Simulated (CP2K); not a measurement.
Runs of CP2K 2026.2 on MoPd. Symmetry: R-3m, No. 166, trigonal system. The conventional cell has a = 2.775 Å, b = 2.775 Å, c = 13.934 Å, α = 90.00°, β = 90.00°, γ = 120.00°. Pd (site symmetry -3m) is surrounded by 6 Pd at 2.78 Å and 6 Mo at 2.82 Å. Mo (site symmetry -3m) is surrounded by 6 Mo at 2.78 Å and 6 Pd at 2.82 Å. The cell comes from a database or a generator and needn't be the stable form of this composition.

```csv
task,level,potentials or basis,cell,k mesh,smearing,EPS_DEFAULT,k points reduced by the point group,NGRIDS,points a segment of the path (NPOINTS),bands added on the path,gap on the mesh (eV),pressure (GPa)
band structure,LDA,"GTH_POTENTIALS Pd GTH-PADE-q18, Mo GTH-PADE-q14; TZVP-MOLOPT-PBE-GTH basis",as given,11 × 11 × 11,fermi-dirac 0.05 eV,1.0E-10,yes,5,6,6,none,-16.1
relaxation of cell and atoms,LDA,"GTH_POTENTIALS Pd GTH-PADE-q18, Mo GTH-PADE-q14; TZVP-MOLOPT-PBE-GTH basis",relaxed,9 × 9 × 9,fermi-dirac 0.01 eV,1.0E-9,-,5,-,-,none,0.0
band structure,r2SCAN,"POTENTIAL_UZH Pd GTH-SCAN-q18, Mo GTH-SCAN-q14; TZVP-MOLOPT-SCAN-GTH basis",as given,11 × 11 × 11,fermi-dirac 0.05 eV,1.0E-9,yes,5,8,6,none,(a)
band structure,r2SCAN,"POTENTIAL_UZH Pd GTH-SCAN-q18, Mo GTH-SCAN-q14; TZVP-MOLOPT-SCAN-GTH basis",as given,11 × 11 × 11,fermi-dirac 0.1 eV,1.0E-9,yes,4,10,2,none,-1.1
band structure,LDA,"GTH_POTENTIALS Pd GTH-PADE-q18, Mo GTH-PADE-q14; TZVP-MOLOPT-PBE-GTH basis",as given,11 × 11 × 11,fermi-dirac 0.05 eV,1.0E-9,yes,5,8,6,none,-16.1
```

Alike in all rows: no spin polarisation.

Fill in the values left out.

(a) -1.3.

Caveats: the basis of atomic orbitals isn't converged, which shifts pressures, moduli and gaps; so large a pressure means that the cell lies far from this level's equilibrium, or that cutoff or potentials fall short (some runs).

A k mesh can miss the band edges, and the runs leave out spin-orbit coupling on Mo, Pd.

A gap of «none» marks a metal or a gap under the smearing width.

Not every run made on this cell is shown here.

Wall time of the runs with 2 atoms in the input: LDA band structure (2 runs), 4.4 to 5 min each; r2SCAN band structure (2 runs), 7.8 to 8.9 min each; LDA cell relaxation, 36 min. They ran on one thread of Arm Neoverse V1. Launch command of the longest: `OMP_NUM_THREADS=1 cp2k.psmp -i mopd_vcrelax.inp -o mopd_vcrelax.out`. This isn't a like-for-like benchmark. The hosts were shared, so the times are rough.
